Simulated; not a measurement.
**C₄H₃F₃: one molecule under many settings**

Aim: run C₄H₃F₃ under a spread of inputs, and see what each costs and gives.

Computed with an electronic-structure code, Gaussian basis. Level: the settings change from run to run.

### Step 1. The geometry

The structure was relaxed beforehand with PBE0-D4 in a triple-zeta def2 set.

SMILES `C=C(F)/C(F)=C/F`, 10 atoms, charge 0, spin multiplicity 1.

Atoms are counted from 1 here; the program's logs count them from 0.

Bond lengths: C1–C2 1.323 Å, C1–H8 1.081 Å, C1–H9 1.080 Å, C2–F3 1.341 Å, C2–C4 1.451 Å, C4–F5 1.331 Å, C4–C6 1.330 Å, C6–F7 1.325 Å, C6–H10 1.080 Å. Angles: C2–C1–H8 120.5°, C2–C1–H9 119.7°, H8–C1–H9 119.7°, C1–C2–F3 121.1°, C1–C2–C4 126.3°, F3–C2–C4 112.6°, C2–C4–F5 115.0°, C2–C4–C6 124.3°, F5–C4–C6 120.7°, C4–C6–F7 121.4°, C4–C6–H10 123.2°, F7–C6–H10 115.4°.

Coordinates:

| atom | x (Å) | y (Å) | z (Å) |
| --- | --- | --- | --- |
| C1 | 0.8864 | -0.3825 | -1.6136 |
| C2 | 0.0286 | -0.4399 | -0.6077 |
| F3 | -0.9545 | -1.3510 | -0.5870 |
| C4 | 0.0169 | 0.4208 | 0.5600 |
| F5 | 0.9751 | 1.3448 | 0.5880 |
| C6 | -0.8659 | 0.3282 | 1.5503 |
| F7 | -0.8237 | 1.1461 | 2.5924 |
| H8 | 0.8092 | -1.0732 | -2.4415 |
| H9 | 1.6697 | 0.3604 | -1.6074 |
| H10 | -1.6587 | -0.4049 | 1.5695 |

### Step 2. PBEsol/aug-cc-pVTZ

Options: D4 dispersion, high accuracy.

Input file in.yaml:

```yaml
crystal:
  periodic: [false, false, false]
  atoms:
    - {symbol: C, position_ang: [0.886357, -0.382499, -1.613640]}
    - {symbol: C, position_ang: [0.028617, -0.439855, -0.607685]}
    - {symbol: F, position_ang: [-0.954525, -1.350960, -0.587038]}
    - {symbol: C, position_ang: [0.016894, 0.420785, 0.559956]}
    - {symbol: F, position_ang: [0.975105, 1.344845, 0.587958]}
    - {symbol: C, position_ang: [-0.865862, 0.328167, 1.550305]}
    - {symbol: F, position_ang: [-0.823694, 1.146057, 2.592428]}
    - {symbol: H, position_ang: [0.809158, -1.073209, -2.441470]}
    - {symbol: H, position_ang: [1.669678, 0.360410, -1.607397]}
    - {symbol: H, position_ang: [-1.658730, -0.404941, 1.569483]}
basis:
  gaussian: {orbitals: aug-cc-pVTZ}
hamiltonian: {xc: {name: PBEsol}, dispersion: d4}
accuracy: high
output: {forces: true}
```

Launch:

```bash
dft run in.yaml --threads 4 --pin off --events-out ev --progress --plain --max-ram 10444MiB
```

Output, cut to the lines that bear on the results:

```text
Functional definition: PBEsol
  name "PBEsol"
  cite "Perdew et al., Phys. Rev. Lett. 100, 136406 (2008) doi:10.1103/PhysRevLett.100.136406"
  cite "Perdew, Burke & Ernzerhof, Phys. Rev. Lett. 77, 3865 (1996) doi:10.1103/PhysRevLett.77.3865"
  parent pbesol
[...]
6028 factors; integrals over basis functions are off by at most 2.7e-9 eV
[...]
mean field -12296.19645716 eV, -451.8768851394 hartree, gradient 5.0e-8 eV, S^2 0.000000; 0 other end points of the search recorded, 0 dependent functions left out
[...]
reference -12296.19646373 eV, -451.8768853806 hartree; 27, 27 occupied and 364, 364 virtual orbitals, 6028 factors
Total energy: -12296.25986955 eV, -451.8792155018 hartree
Atom 0 at     0.886357    -0.382499    -1.613640 Å, force     0.162431     0.005504    -0.197960 eV/Å
Atom 1 at     0.028617    -0.439855    -0.607685 Å, force    -0.083541     0.218872     0.398973 eV/Å
Atom 2 at    -0.954525    -1.350960    -0.587038 Å, force    -0.328920    -0.298402     0.015600 eV/Å
Atom 3 at     0.016894     0.420785     0.559956 Å, force     0.191554    -0.203378    -0.514491 eV/Å
Atom 4 at     0.975105     1.344845     0.587958 Å, force     0.296006     0.294238     0.020321 eV/Å
Atom 5 at    -0.865862     0.328167     1.550305 Å, force    -0.206722    -0.030424     0.220335 eV/Å
Atom 6 at    -0.823694     1.146057     2.592428 Å, force     0.022976     0.260020     0.319435 eV/Å
Atom 7 at     0.809158    -1.073209    -2.441470 Å, force    -0.023595    -0.215571    -0.258939 eV/Å
Atom 8 at     1.669678     0.360410    -1.607397 Å, force     0.255239     0.246567     0.008200 eV/Å
Atom 9 at    -1.658730    -0.404941     1.569483 Å, force    -0.285428    -0.277425    -0.011474 eV/Å
Dipole moment:    -0.022615    -0.136881    -0.154750 e Å
```

Wall time 63 s (4 threads of Arm Neoverse V1, shared host); peak memory 5.2 GiB.

Largest force 0.585 eV/Å, dipole 1.00 D.

### Step 3. PBEsol/aug-cc-pVDZ

This run has D3(BJ) dispersion.

in.yaml, as its differences from that of step 2:

```diff
@@ -14,5 +14,3 @@
 basis:
-  gaussian: {orbitals: aug-cc-pVTZ}
-hamiltonian: {xc: {name: PBEsol}, dispersion: d4}
-accuracy: high
-output: {forces: true}
+  gaussian: {orbitals: aug-cc-pVDZ}
+hamiltonian: {xc: {name: PBEsol}, dispersion: d3bj}
```

The command is unchanged.

Output:

```text
Functional definition: PBEsol
  name "PBEsol"
  cite "Perdew et al., Phys. Rev. Lett. 100, 136406 (2008) doi:10.1103/PhysRevLett.100.136406"
  cite "Perdew, Burke & Ernzerhof, Phys. Rev. Lett. 77, 3865 (1996) doi:10.1103/PhysRevLett.77.3865"
  parent pbesol
  exchange = pbesol_x
  correlation = pbesol_c
1656 factors; their error is unknown
mean field evaluation 1: about -12282.5030 eV, gradient 6.4e1 eV
mean field evaluation 2: about -12271.0504 eV, gradient 8.5e1 eV
mean field evaluation 4: about -12292.6138 eV, gradient 1.1e1 eV
mean field evaluation 8: about -12292.8818 eV, gradient 1.8e-1 eV
mean field evaluation 16: about -12292.8178 eV, gradient 1.9e-3 eV
mean field -12292.81783125 eV, -451.7527229273 hartree, gradient 2.4e-5 eV, S^2 0.000000; 0 other end points of the search recorded, 0 dependent functions left out
reference -12292.81791334 eV, -451.7527259438 hartree; 27, 27 occupied and 161, 161 virtual orbitals, 1656 factors
Total energy: -12292.88788706 eV, -451.7552974306 hartree
```

Run time: 2.2 s. Hardware: 4 threads of Arm Neoverse V1, shared host.

### Step 4. rPW86-PBE/ANO-RCC-VTZP

Set apart from the defaults: charge -1, multiplicity 2, restricted open-shell orbitals, rVV10 dispersion, the search for lower states set to off.

in.yaml, as its differences from that of step 3:

```diff
@@ -14,3 +14,7 @@
 basis:
-  gaussian: {orbitals: aug-cc-pVDZ}
-hamiltonian: {xc: {name: PBEsol}, dispersion: d3bj}
+  gaussian: {orbitals: ANO-RCC-VTZP}
+total_charge: -1
+magnetization: {spin_polarized: false, initial_magnetization: 1}
+hamiltonian: {xc: {name: rPW86-PBE}, dispersion: rvv10}
+scf: {lower_state_search: off}
+output: {forces: true}
```

Same command.

Output, cut to the lines that bear on the results:

```text
Functional definition: rPW86-PBE+rVV10
  name "rPW86-PBE+rVV10"
  cite "Murray, Lee & Langreth, J. Chem. Theory Comput. 5, 2754 (2009) doi:10.1021/ct900365q"
  cite "Perdew, Burke & Ernzerhof, Phys. Rev. Lett. 77, 3865 (1996) doi:10.1103/PhysRevLett.77.3865"
  cite "Vydrov & Van Voorhis, J. Chem. Phys. 133, 244103 (2010) doi:10.1063/1.3521275"
  cite "Sabatini, Gorni & de Gironcoli, Phys. Rev. B 87, 041108(R) (2013) doi:10.1103/PhysRevB.87.041108"
  parent "pbe"
[...]
1652 factors; their error is unknown
[...]
mean field -12376.85769585 eV, -454.8411309872 hartree, gradient 2.5e-6 eV, S^2 0.750000; 0 other end points of the search recorded, 0 dependent functions left out
[...]
reference -12376.85781676 eV, -454.8411354303 hartree; 28, 27 occupied and 224, 225 virtual orbitals, 1652 factors
Total energy: -12376.85781676 eV, -454.8411354303 hartree
Relativity: scalar
[...]
Atom 1 at     0.028617    -0.439855    -0.607685 Å, force     0.520439     1.062191     2.039188 eV/Å
Atom 2 at    -0.954525    -1.350960    -0.587038 Å, force    -1.239111    -1.086760    -0.107149 eV/Å
Atom 3 at     0.016894     0.420785     0.559956 Å, force    -0.163242    -1.908703    -1.290099 eV/Å
Atom 4 at     0.975105     1.344845     0.587958 Å, force     1.200067     1.512071    -0.047989 eV/Å
Atom 5 at    -0.865862     0.328167     1.550305 Å, force    -1.457901    -0.796765    -0.784224 eV/Å
Atom 6 at    -0.823694     1.146057     2.592428 Å, force     0.237307     1.131040     1.945870 eV/Å
Atom 7 at     0.809158    -1.073209    -2.441470 Å, force     0.061883    -0.047168    -0.158927 eV/Å
Atom 8 at     1.669678     0.360410    -1.607397 Å, force     0.119024     0.085955    -0.098988 eV/Å
Atom 9 at    -1.658730    -0.404941     1.569483 Å, force    -0.145582    -0.028049     0.053708 eV/Å
Dipole moment:     0.189518     0.165301     0.410150 e Å
Checks for a lower state left out: stability, starts, cluster_reference, orbital_swaps, neighbouring_geometries, increment
```

Run time: 24 s. Hardware: 4 threads of Arm Neoverse V1, shared host; peak memory 0.58 GiB.

Largest force 2.357 eV/Å.

### Step 5. PBE0/6-31G

This run has atoms shaken by 0.03 Å, D3(BJ) dispersion.

Input file in.yaml:

```yaml
crystal:
  periodic: [false, false, false]
  atoms:
    - {symbol: C, position_ang: [0.877542, -0.395639, -1.599683]}
    - {symbol: C, position_ang: [0.066050, -0.440223, -0.647454]}
    - {symbol: F, position_ang: [-0.989840, -1.325836, -0.589246]}
    - {symbol: C, position_ang: [-0.027019, 0.428094, 0.547405]}
    - {symbol: F, position_ang: [0.943328, 1.317740, 0.615833]}
    - {symbol: C, position_ang: [-0.901102, 0.361623, 1.553724]}
    - {symbol: F, position_ang: [-0.861909, 1.152508, 2.642499]}
    - {symbol: H, position_ang: [0.838802, -1.116344, -2.464686]}
    - {symbol: H, position_ang: [1.654054, 0.363439, -1.617952]}
    - {symbol: H, position_ang: [-1.657516, -0.406336, 1.534838]}
basis:
  gaussian: {orbitals: 6-31G}
hamiltonian: {xc: {name: PBE0}, dispersion: d3bj}
output: {forces: true}
```

The command is unchanged.

Output, cut to the lines that bear on the results:

```text
Functional definition: PBE0
  name "PBE0"
  cite "Adamo & Barone, J. Chem. Phys. 110, 6158 (1999) doi:10.1063/1.478522"
  cite "Perdew, Burke & Ernzerhof, Phys. Rev. Lett. 77, 3865 (1996) doi:10.1103/PhysRevLett.77.3865"
  parent pbe
[...]
829 factors; integrals over basis functions are off by at most 2.2e-4 eV
[...]
mean field -12329.47272079 eV, -453.0997652723 hartree, gradient 4.9e-5 eV, S^2 0.000000; 0 other end points of the search recorded, 0 dependent functions left out
[...]
reference -12329.47273461 eV, -453.0997657801 hartree; 27, 27 occupied and 42, 42 virtual orbitals, 829 factors
Total energy: -12329.63378645 eV, -453.1056843260 hartree
Atom 0 at     0.877542    -0.395639    -1.599683 Å, force     3.943131    -0.482948    -5.401526 eV/Å
Atom 1 at     0.066050    -0.440223    -0.647454 Å, force    -4.397253     0.574312     5.356295 eV/Å
Atom 2 at    -0.989840    -1.325836    -0.589246 Å, force    -0.387611    -0.804674    -0.296176 eV/Å
Atom 3 at    -0.027019     0.428094     0.547405 Å, force    -0.985024    -1.432663    -0.187237 eV/Å
Atom 4 at     0.943328     1.317740     0.615833 Å, force     2.404430     2.250143    -0.041790 eV/Å
Atom 5 at    -0.901102     0.361623     1.553724 Å, force    -0.377830    -1.606801    -1.391693 eV/Å
Atom 6 at    -0.861909     1.152508     2.642499 Å, force     0.121107     0.598908     0.544245 eV/Å
Atom 7 at     0.838802    -1.116344    -2.464686 Å, force    -0.014341     0.939532     1.144168 eV/Å
Atom 8 at     1.654054     0.363439    -1.617952 Å, force    -0.025701    -0.178453    -0.022825 eV/Å
Atom 9 at    -1.657516    -0.406336     1.534838 Å, force    -0.280908     0.142644     0.296539 eV/Å
Dipole moment:     0.064838    -0.179840    -0.316277 e Å
```

Run time: 1.1 s. Hardware: 4 threads of Arm Neoverse V1, shared host.

Largest force 6.954 eV/Å, dipole 1.78 D.

[end of part 1 of 2]
